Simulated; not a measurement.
Runs of the program on ReOs. Symmetry: P-6m2, No. 187, hexagonal system. Conventional cell: a = 2.757 Å, b = 2.757 Å, c = 4.382 Å, α = 90.00°, β = 90.00°, γ = 120.00°. Os (site symmetry -6m2) is surrounded by 6 Re at 2.71 Å and 6 Os at 2.76 Å. Re (site symmetry -6m2) is surrounded by 6 Os at 2.71 Å and 6 Re at 2.76 Å. The cell comes from a database or a generator and needn't be the stable form of this composition.

```csv
task,level,potentials or basis,spin,U,cell,k mesh,cutoff (eV),smearing,driver,eos,points for each segment of the path,hubbard projectors,double counting,other keys,mesh quality,gap on the mesh (eV),pressure (GPa)
single point,B3LYP+D4,PseudoDojo standard,off,-,as given,7 × 7 × 4,1007,methfessel-paxton 0.01 eV,chain,-,-,-,-,scf.occupations.method = methfessel_paxton; …,coarse,none,(a)
density of states,r2SCAN+rVV10,built-in PAW accurate,off,-,as given,11 × 11 × 6,720,gaussian 0.05 eV,chain,-,-,-,-,-,not flagged,none,-5.8
band structure,r2SCAN+rVV10,PseudoDojo standard,off,-,volume scaled by 0.92,11 × 11 × 6,1007,fermi-dirac 0.15 eV,chain,-,14,-,-,hamiltonian.xc = r2scan; scf.mixing.algorithm = broyden; …,not flagged,none,-
electrostatic potential,PBEsol+U,built-in PAW,"non-collinear, program default start, SOC","Os d U = 2 eV, Re d U = 5 eV",volume scaled by 0.96,11 × 11 × 6,420,fermi-dirac 0.05 eV,chain,-,-,all-electron-ortho-atomic,fll,-,not flagged,none,11.1
```

Task: Estimate the missing entries.

Result: (a) -5.2.

Caveats: some runs use coarse meshes; pairwise dispersion overbinds metals, which lowers pressure and volume (some runs); the potentials were made for another functional, which shifts forces and pressure (some runs); the thresholds are loose for stress (some runs); the PAW data sets were made with another functional, which shifts forces and pressure a little (some runs); the meta-GGA runs on potentials made for a GGA (some runs); the rVV10 pressure on norm-conserving files is uncertain (some runs); spin-orbit coupling is left out, which moves the levels of the heavy elements (some runs).

A k mesh can miss the band edges, and rows without SOC leave out spin-orbit coupling on Os, Re.

A gap of «none» marks a metal or a gap under the smearing width.

The runs don't all hold the same shells in valence.

Runs at the PBE level aren't shown here.

Cost: 4 timed runs behind this (inputs of 2 atoms) took 9 to 27 s of wall time each, on 2 threads of Intel Xeon 6975P-C (Granite Rapids). Of these: B3LYP+D4 single point, 27 s. The hosts were shared, and the program was a development build.
